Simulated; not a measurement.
# BHBr (doublet): one geometry, many settings, part 2 of 2

Gaussian basis; the settings change from run to run. Earlier steps stand in the parts before.

### 9 BCCD on UHF/cc-pVDZ

in.yaml

```yaml
crystal:
  periodic: [false, false, false]
  atoms:
    - {symbol: B, position_ang: [0.000000, -0.188124, 1.715115]}
    - {symbol: Br, position_ang: [0.000000, 0.011759, -0.252218]}
    - {symbol: H, position_ang: [0.000000, 1.085637, 1.598465]}
basis:
  gaussian: {orbitals: cc-pVDZ, fitting: {mean_field: def2-universal-jkfit}}
magnetization: {spin_polarized: true, initial_magnetization: 1}
correlation: {method: bccd, electrons: outside_noble_gas}
scf: {lower_state_search: off}
output: {forces: true}
```

Run with:

```sh
dft run in.yaml --threads 1 --pin off --events-out ev --progress --plain --max-ram 2393MiB
```

Output:

```text
Functional definition: HF
  name "HF"
  cite "Fock, Z. Phys. 61, 126 (1930) doi:10.1007/BF01340294"
  parent pbe
  exchange = exact_x
  correlation = 0
these checks for a lower state are left out or cut short: starts, cluster_reference, orbital_swaps, neighbouring_geometries, increment
359 factors; integrals over basis functions are off by at most 3.4e-1 eV
mean field evaluation 1: about -70681.9987 eV, gradient 8.4e0 eV
mean field evaluation 2: about -70682.7709 eV, gradient 4.2e0 eV
mean field evaluation 4: about -70683.1359 eV, gradient 1.1e0 eV
mean field evaluation 8: about -70683.2077 eV, gradient 3.7e-3 eV
mean field -70683.20774023 eV, -2597.5599736546 hartree, gradient 1.2e-6 eV, S^2 0.758957; 0 other end points of the search recorded, 0 dependent functions left out
15 core orbitals not correlated: weight in the atoms' cores, before any rotation towards them, 1.000 or more for the frozen orbitals, at most 0.000 for the correlated occupied ones
reference -70683.20774023 eV, -2597.5599736546 hartree; 6, 5 occupied and 25, 26 virtual orbitals, 359 factors
second order -4.92805672 eV of doubles, -0.00000000 eV of singles
cycle   1  -5.36190581 eV  change   -4.3e-1 eV  update   7.7e-2
cycle   2  -5.53174609 eV  change   -1.7e-1 eV  update   2.8e-2
cycle   3  -5.59239323 eV  change   -6.1e-2 eV  update   2.3e-2
cycle   4  -5.58397683 eV  change    8.4e-3 eV  update   1.1e-2
cycle   5  -5.58331129 eV  change    6.7e-4 eV  update   5.9e-3
cycle   6  -5.58279235 eV  change    5.2e-4 eV  update   3.2e-3
cycle   7  -5.58304573 eV  change   -2.5e-4 eV  update   1.4e-3
cycle   8  -5.58367338 eV  change   -6.3e-4 eV  update   4.9e-4
cycle   9  -5.58355655 eV  change    1.2e-4 eV  update   2.1e-4
cycle  10  -5.58353453 eV  change    2.2e-5 eV  update   7.9e-5
cycle  11  -5.58355855 eV  change   -2.4e-5 eV  update   3.7e-5
cycle  12  -5.58354577 eV  change    1.3e-5 eV  update   1.7e-5
cycle  13  -5.58353935 eV  change    6.4e-6 eV  update   7.3e-6
cycle  14  -5.58353483 eV  change    4.5e-6 eV  update   2.8e-6
cycle  15  -5.58353496 eV  change   -1.3e-7 eV  update   1.2e-6
the calculation of the forces begins
Total energy: -70688.79127520 eV, -2597.7651647798 hartree
Atom 0 at     0.000000    -0.188124     1.715115 Å, force    -0.000000     2.520437    -2.237926 eV/Å
Atom 1 at     0.000000     0.011759    -0.252218 Å, force     0.000000    -1.724560    -0.591353 eV/Å
Atom 2 at     0.000000     1.085637     1.598465 Å, force     0.000000    -0.795877     2.829279 eV/Å
Dipole moment:     0.000000     0.032055     0.092269 e Å
Checks for a lower state left out: starts, cluster_reference, orbital_swaps, neighbouring_geometries, increment
```

Run time: 1.6 s. Hardware: 1 thread of INTEL XEON PLATINUM 8581C at 2.10GHz, shared host.

From the report: ⟨S²⟩ of the determinant 0.759 (pure doublet: 0.75); correlation -5.5835 eV; largest double amplitude 0.04.

### 10 BCCD on ROHF/def2-SVP

in.yaml

```yaml
crystal:
  periodic: [false, false, false]
  atoms:
    - {symbol: B, position_ang: [0.000000, -0.188124, 1.715115]}
    - {symbol: Br, position_ang: [0.000000, 0.011759, -0.252218]}
    - {symbol: H, position_ang: [0.000000, 1.085637, 1.598465]}
basis:
  gaussian: {orbitals: def2-SVP, point_charges: [{charge: 0.50, position_ang: [4.036, 0.018, -0.749]}]}
magnetization: {spin_polarized: false, initial_magnetization: 1}
correlation: {method: bccd, electrons: valence}
```

Launched as before.

Output:

```text
Functional definition: HF
  name "HF"
  cite "Fock, Z. Phys. 61, 126 (1930) doi:10.1007/BF01340294"
  parent pbe
  exchange = exact_x
  correlation = 0
502 factors; integrals over basis functions are off by at most 1.0e-3 eV
mean field evaluation 1: about -70673.5993 eV, gradient 1.1e1 eV
mean field evaluation 2: about -70673.6112 eV, gradient 1.1e1 eV
mean field evaluation 4: about -70674.6459 eV, gradient 3.0e0 eV
mean field evaluation 8: about -70674.8152 eV, gradient 4.3e-1 eV
mean field evaluation 16: about -70674.3473 eV, gradient 6.0e0 eV
mean field evaluation 32: about -70671.8331 eV, gradient 3.1e0 eV
mean field evaluation 64: about -70671.6775 eV, gradient 4.9e0 eV
mean field -70674.81755376 eV, -2597.2516399887 hartree, gradient 6.5e-6 eV, S^2 0.750000; 2 other end points of the search recorded, 0 dependent functions left out
determinant -70674.81755376 eV, -2597.2516399887 hartree, with singles and doubles -70683.35082547 eV, -2597.5652319402 hartree
determinant -70671.69613297 eV, -2597.1369298906 hartree, with singles and doubles -70680.83909399 eV, -2597.4729275108 hartree
determinant -70671.42525939 eV, -2597.1269754700 hartree, with singles and doubles -70680.44615137 eV, -2597.4584871359 hartree
10 core orbitals not correlated: weight in the atoms' cores, before any rotation towards them, 1.000 or more for the frozen orbitals, at most 0.000 for the correlated occupied ones
reference -70674.81755376 eV, -2597.2516399887 hartree; 11, 10 occupied and 30, 31 virtual orbitals, 502 factors
second order -8.07102624 eV of doubles, -0.03035915 eV of singles
cycle   1  -8.51233907 eV  change    2.1e-2 eV  update   1.7e-2
cycle   2  -8.50894116 eV  change    3.4e-3 eV  update   4.2e-3
cycle   3  -8.51015097 eV  change   -1.2e-3 eV  update   2.7e-3
cycle   4  -8.50804227 eV  change    2.1e-3 eV  update   1.7e-3
cycle   5  -8.50860583 eV  change   -5.6e-4 eV  update   1.0e-3
cycle   6  -8.50895833 eV  change   -3.5e-4 eV  update   4.8e-4
cycle   7  -8.50871320 eV  change    2.5e-4 eV  update   1.6e-4
cycle   8  -8.50876886 eV  change   -5.6e-5 eV  update   6.4e-5
cycle   9  -8.50875154 eV  change    1.7e-5 eV  update   2.1e-5
Total energy: -70683.32630530 eV, -2597.5643308404 hartree
```

Wall time 3.6 s (1 thread of INTEL XEON PLATINUM 8581C at 2.10GHz, shared host).

From the report: correlation -8.5088 eV; largest double amplitude 0.04.

### 11 The runs in one table

Where basis and cores are those of an earlier UCCSDT(Q)/cc-pVDZ run (-70689.0463 eV), and the records show the same count of frozen orbitals and kind of state, the miss against it is given; a blank cell means that this couldn't be shown.

| level | correlated | functions | energy (eV) | from UCCSDT(Q) (meV) | time |
| --- | --- | --- | --- | --- | --- |
| MP2 on ROHF/def2-mTZVP | outside noble gas | 58 | -70689.0453 |  | 1.1 s |
| CCSDT(Q)/B on UHF/cc-pVDZ (relativity set) | outside noble gas | 46 | -71360.1631 |  | 20 s |
| CCSDT(Q)/cc-pVDZ (on B3LYP orbitals) | outside noble gas | 46 | -70688.9113 | 135.0 | 20 s |
| HF (ROHF)/cc-pVDZ |  | 46 | -70683.1508 | 5895.5 | 0.24 s |
| CASSCF(1,10)/6-31G* |  | 52 | -70675.3907 |  | 1.3 s |
| BCCD(T) on ROHF/6-31G* | outside noble gas | 52 | -70681.0109 |  | 2.1 s |
| HF (UHF)/aug-cc-pVDZ |  | 68 | -70683.3138 |  | 1.4 s |
| BCCD on UHF/cc-pVDZ | outside noble gas | 46 | -70688.7913 | 255.0 | 1.6 s |
| BCCD on ROHF/def2-SVP (beside a point charge) | valence | 51 | -70683.3263 |  | 3.6 s |

### 12 Outcome

What follows sums up all 2 parts.

| quantity | value |
| --- | --- |
| runs | 9 |
| quickest | HF (ROHF)/cc-pVDZ, 0.24 s |
| slowest | CCSDT(Q)/B on UHF/cc-pVDZ (relativity set), 20 s |

**Reading.** Total energies in different bases, with other cores or another treatment of relativity can't be set against each other. «valence» and «outside noble gas» are the program's key words; the logs give how many orbitals each freezes, and for Ga to Kr the 3d shell needn't follow the word's plain sense. CCSDT(Q)/B on UHF/cc-pVDZ (relativity set) took 83 times as long as HF (ROHF)/cc-pVDZ; the jobs differ in more than the method. Among the correlated runs with a miss given, it spans +135 to +255 meV. Hartree-Fock, CASSCF and CASCI lack dynamic correlation by design. Cores frozen from Kohn-Sham orbitals shift the total energy.

Hardware for the timed runs behind this: one thread of Intel Xeon Platinum 8581C. The machines were shared with other jobs. The program was a development build.
